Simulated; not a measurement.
# TePd (P6_3/mmc): relaxation of cell and ions in Python

The task is a relaxation of cell and ions, for TePd (P6_3/mmc).

Program: an electronic-structure code through its Python package. Level of theory: DFT LDA, plane waves, PAW. These are calculated values, not measurements.

**The experiment to reproduce.**

From “Evidence for Unconventional Superconductivity and Nontrivial Topology in PdTe”, 2023, arxiv:2304.14453, for a powder of TePd: lattice constant a 4.152 ± 0.002 Å.

From “Evidence for unconventional superconductivity and nontrivial topology in PdTe”, 2023, pmc:10133450, for a bulk crystal of TePd: lattice constant c 5.671 ± 0.002 Å.

How close the calculation comes is told below.

## (1) The system

It takes space group P6_3/mmc (No. 194, hexagonal). Conventional cell: a = 4.152 Å, b = 4.152 Å, c = 5.672 Å, α = 90.00°, β = 90.00°, γ = 120.00°. Te (site symmetry -6m2) is surrounded by 6 Pd at 2.79 Å. Pd (site symmetry -3m) has 6 Te at 2.79 Å and 2 Pd at 2.84 Å as nearest neighbours.

The script holds or builds the structure itself.

## (2) The code

Contents of vcrelax.py:

```python
"""Cell relaxation of TePd."""

import dft
from ase import Atoms
from ase.io import write
from ase.neighborlist import neighbor_list
import numpy as np

K_DENSITY = 4.5
SIGMA = 0.1

def edges_and_angles(cell):
    cell = np.asarray(cell)
    a, b, c = np.linalg.norm(cell, axis=1)
    cosines = cell[1] @ cell[2] / (b * c), cell[0] @ cell[2] / (a * c), cell[0] @ cell[1] / (a * b)
    return (a, b, c, *np.degrees(np.arccos(cosines)))


def main() -> None:
    cell = (
        dft.Lattice.from_parameters(4.1521, 4.1521, 5.6719, alpha=90.0, beta=90.0, gamma=120.0)
        .atom("Te", (1 / 3, 2 / 3, 0.25))
        .atom("Te", (2 / 3, 1 / 3, 0.75))
        .atom("Pd", (0.0, 0.0, 0.0))
        .atom("Pd", (0.0, 0.0, 0.5))
    )

    # every cell quantity that the symmetry leaves free
    job = (
        cell.calculation()
        .functional(dft.Functional.LDA)
        .kpoints(density=K_DENSITY)
        .occupations(dft.OccupationsMethod.FERMI_DIRAC, width=SIGMA)
        .relax(cell=True)
        .stress()
    )
    steps = []


    def follow(event):
        if event["event"] != "relax_step":
            return
        row = event["data"]
        steps.append(row)
        print(f"step {row['step']:3d}  E = {row['lagrangian_ev']:.5f} eV  largest force component = {row['allowed_force_max_ev_ang']:.4f} eV/A  P = {row['pressure_gpa']:.3f} GPa")


    done = job.session().plan(threads=1).execute(on_event=follow)
    summary = done.report

    first, last = steps[0], steps[-1]
    symbols = [site.symbol for site in done.lattice.sites]
    print(f"energy gained {first['lagrangian_ev'] - last['lagrangian_ev']:.4f} eV in {len(steps) - 1} steps")
    for label, vectors in (("before", first["cell_ang"]), ("after", done.lattice.cell_ang)):
        print(label, "a b c (A) {:.4f} {:.4f} {:.4f}  angles {:.2f} {:.2f} {:.2f}".format(*edges_and_angles(vectors)), f" V = {abs(np.linalg.det(vectors)):.3f} A^3")
    print("final stress xx yy zz (GPa, compression positive):", np.round(np.diag(summary["stress_gpa"]), 3) + 0.0)

    print("relaxed fractional positions")
    for site in done.lattice.sites:
        print(f"  {site.symbol:2s}", " ".join(f"{v % 1:8.5f}" for v in np.round(site.position_frac, 5)))

    final = Atoms(symbols, positions=last["positions_ang"], cell=done.lattice.cell_ang, pbc=True)
    i, j, d = neighbor_list("ijd", final, 4.5)
    print("neighbours within 1.15 times the shortest distance of each atom (A)")
    for atom in range(len(final)):
        near = [m for m in np.argsort(d) if i[m] == atom]
        shell = [m for m in near if d[m] < 1.15 * d[near[0]]]
        print(f"{symbols[atom]}{atom} ({len(shell)}):", ", ".join(f"{symbols[j[m]]} {d[m]:.3f}" for m in shell))

    relaxed = Atoms(symbols, positions=[site.position_ang for site in done.lattice.sites], cell=done.lattice.cell_ang, pbc=True)
    write("relaxed.extxyz", relaxed, format="extxyz")

    change = np.array(last["positions_ang"]) @ np.linalg.inv(last["cell_ang"]) - np.array(first["positions_ang"]) @ np.linalg.inv(first["cell_ang"])
    moved = np.linalg.norm(change @ np.array(last["cell_ang"]), axis=1)
    print("displacement within the cell, strain taken out (A):", " ".join(f"{s}:{d:.3f}" for s, d in zip(symbols, moved)))

    for key in ("converged", "n_iterations", "n_electrons", "n_kpoints", "n_pw", "n_symmetry_ops", "free_energy_ev", "fermi_energy_ev"):
        print(f"{key:18s} {summary[key]}")

    # principal values and the von Mises stress of the deviator
    principal = np.linalg.eigvalsh(np.array(summary["stress_gpa"]))
    mises = np.sqrt(0.5 * sum((principal[i] - principal[i - 1]) ** 2 for i in range(3)))
    print("principal stresses (GPa, compression positive):", np.round(principal, 3))
    print(f"mean {principal.mean():.3f} GPa, von Mises {mises:.3f} GPa, PV = {principal.mean() * summary['setup']['cell_volume_ang3'] / 160.21766:.4f} eV")


if __name__ == "__main__":
    main()
```

## (3) Running it

Command:

```sh
$ python vcrelax.py
```

Log:

```text
DeckWarning: basis.ecutwfc = 420 eV, auto-derived from the records' recommended cutoffs: set by Te (normal level)
step   1  E = -27345.08348 eV  largest force component = 0.0000 eV/A  P = -3.356 GPa
step   2  E = -27345.02743 eV  largest force component = 0.0000 eV/A  P = 7.164 GPa
step   3  E = -27345.11188 eV  largest force component = 0.0000 eV/A  P = -0.355 GPa
step   4  E = -27345.11229 eV  largest force component = 0.0000 eV/A  P = -0.004 GPa
step   5  E = -27345.11159 eV  largest force component = 0.0000 eV/A  P = -0.001 GPa
energy gained 0.0281 eV in 4 steps
before a b c (A) 4.1521 4.1521 5.6719  angles 90.00 90.00 120.00  V = 84.683 A^3
after a b c (A) 4.1285 4.1285 5.5724  angles 90.00 90.00 120.00  V = 82.256 A^3
final stress xx yy zz (GPa, compression positive): [-0.005 -0.005  0.008]
relaxed fractional positions
  Te  0.33333  0.66667  0.25000
  Te  0.66667  0.33333  0.75000
  Pd  0.00000  0.00000  0.00000
  Pd  0.00000  0.00000  0.50000
neighbours within 1.15 times the shortest distance of each atom (A)
Te0 (6): Pd 2.761, Pd 2.761, Pd 2.761, Pd 2.761, Pd 2.761, Pd 2.761
Te1 (6): Pd 2.761, Pd 2.761, Pd 2.761, Pd 2.761, Pd 2.761, Pd 2.761
Pd2 (8): Te 2.761, Te 2.761, Te 2.761, Te 2.761, Te 2.761, Te 2.761, Pd 2.786, Pd 2.786
Pd3 (8): Te 2.761, Te 2.761, Te 2.761, Te 2.761, Te 2.761, Te 2.761, Pd 2.786, Pd 2.786
displacement within the cell, strain taken out (A): Te:0.000 Te:0.000 Pd:0.000 Pd:0.000
converged          True
n_iterations       5
n_electrons        68.0
n_kpoints          30
n_pw               1591
n_symmetry_ops     24
free_energy_ev     -27345.111588486972
fermi_energy_ev    15.272546518721036
principal stresses (GPa, compression positive): [-0.005 -0.005  0.008]
mean -0.001 GPa, von Mises 0.013 GPa, PV = -0.0003 eV
```

(Warnings from the package without file and line.)

Run time: 23 s. Hardware: 1 thread of Arm Neoverse V1, shared host; peak memory 0.51 GiB.

relaxed.extxyz, as written:

```xyz
4
Lattice="4.1285481640943 -2.593289338412194e-19 1.757881413317451e-18 -2.0642740820471492 3.5754275908532693 -8.482690933918238e-18 3.477350299319862e-16 5.861416960446724e-16 5.572416512700984" Properties=species:S:1:pos:R:3 pbc="T T T"
Te       0.00000000       2.38361839       1.39310413
Te       2.06427408       1.19180920       4.17931238
Pd      -0.00000000      -0.00000000       0.00000000
Pd       0.00000000       0.00000000       2.78620826
```

## (4) What the engine kept of the run

From the engine's report, whether the script printed it or not:

| item | value |
| --- | --- |
| SCF cycles in all | 29 |
| k-points solved | 30 |
| plane waves | 1591 |
| bands | 41 |
| valence electrons | 68 |
| free energy (eV) | -27345.11159 |
| Fermi level (eV) | 15.273 |
| lowest empty less highest filled level on the mesh, by band count (eV) | -1.245 |
| pressure (GPa; positive when compressed) | 0.00 |

## (5) The relaxation, step by step

Relaxation path:

```
step  energy from step 1 (eV/cell)  largest force component (eV/Å)  pressure (GPa)  volume (Å³)
   1                        0.0000                          0.0000           -3.36        84.68
   2                        0.0560                          0.0000            7.16        78.21
   3                       -0.0284                          0.0000           -0.35        82.49
   4                       -0.0288                          0.0000            0.00        82.26
   5                       -0.0281                          0.0000            0.00        82.26
```

Step 1 is the start. Step 5 repeats the geometry before it on a plane-wave basis chosen anew for that cell, so its energy need not be comparable with the rows above. Step 2 was tried and not accepted.

|  | before | after | change |
| --- | --- | --- | --- |
| a (Å) | 4.152 | 4.129 | -0.6 % |
| b (Å) | 4.152 | 4.129 | -0.6 % |
| c (Å) | 5.672 | 5.572 | -1.8 % |
| volume (Å³/atom) | 21.17 | 20.56 | -2.9 % |
| shortest distance (Å) | 2.785 | 2.761 | -0.9 % |
| space group (0.01 Å) | P6_3/mmc | P6_3/mmc | same |

The run keeps the 24 symmetry operations of the start, so it could not have lowered the symmetry.

## (6) What came out

| quantity | value |
| --- | --- |
| free energy | -27345.1116 eV (-6836.2779 eV/atom) |
| moves of the relaxation | 2 |
| energy gained (ahead of the last change of basis) | 7.2 meV/atom |
| last largest force component | 0.0000 eV/Å |
| relaxed conventional cell | a = 4.129 Å, b = 4.129 Å, c = 5.572 Å, α = 90.00°, β = 90.00°, γ = 120.00° |
| space group at the end | P6_3/mmc |

In words: Against the measured lattice constant a of TePd, 4.152 Å (powder; “Evidence for Unconventional Superconductivity and Nontrivial Topology in PdTe”, 2023, arxiv:2304.14453), the calculated 4.129 Å is off by -0.6 %. 2 values of this kind are on record (4.152 to 4.15331 Å); this one was drawn at random among those near their median, those with a stated uncertainty first. Measured lattice constant c of TePd: 5.671 Å (“Evidence for unconventional superconductivity and nontrivial topology in PdTe”, 2023, pmc:10133450). This calculation gives 5.572 Å (-1.7 %). 2 values of this kind are on record (5.671 to 5.6732 Å); this one was drawn at random among those near their median, those with a stated uncertainty first. That is the cell relaxed with LDA, without thermal expansion or zero-point motion. The volume shrank by 2.9 % over 2 moves, and the space group stayed P6_3/mmc. No spin polarisation was allowed. Forces vanish by symmetry, so the ions can't move, and the end may be a saddle. For a metal this k-point mesh is coarse: on a finer one energies can move by several to tens of meV an atom and pressures by half a GPa or more, differences at one mesh by less. The zero of the levels is a convention of the potentials, so an absolute Fermi energy is no work function. Energies along a relaxation are free energies. Rows at an unchanged volume are solved on a plane-wave basis chosen afresh for that cell, so the energy jumps there and such rows are no steps of the walk.
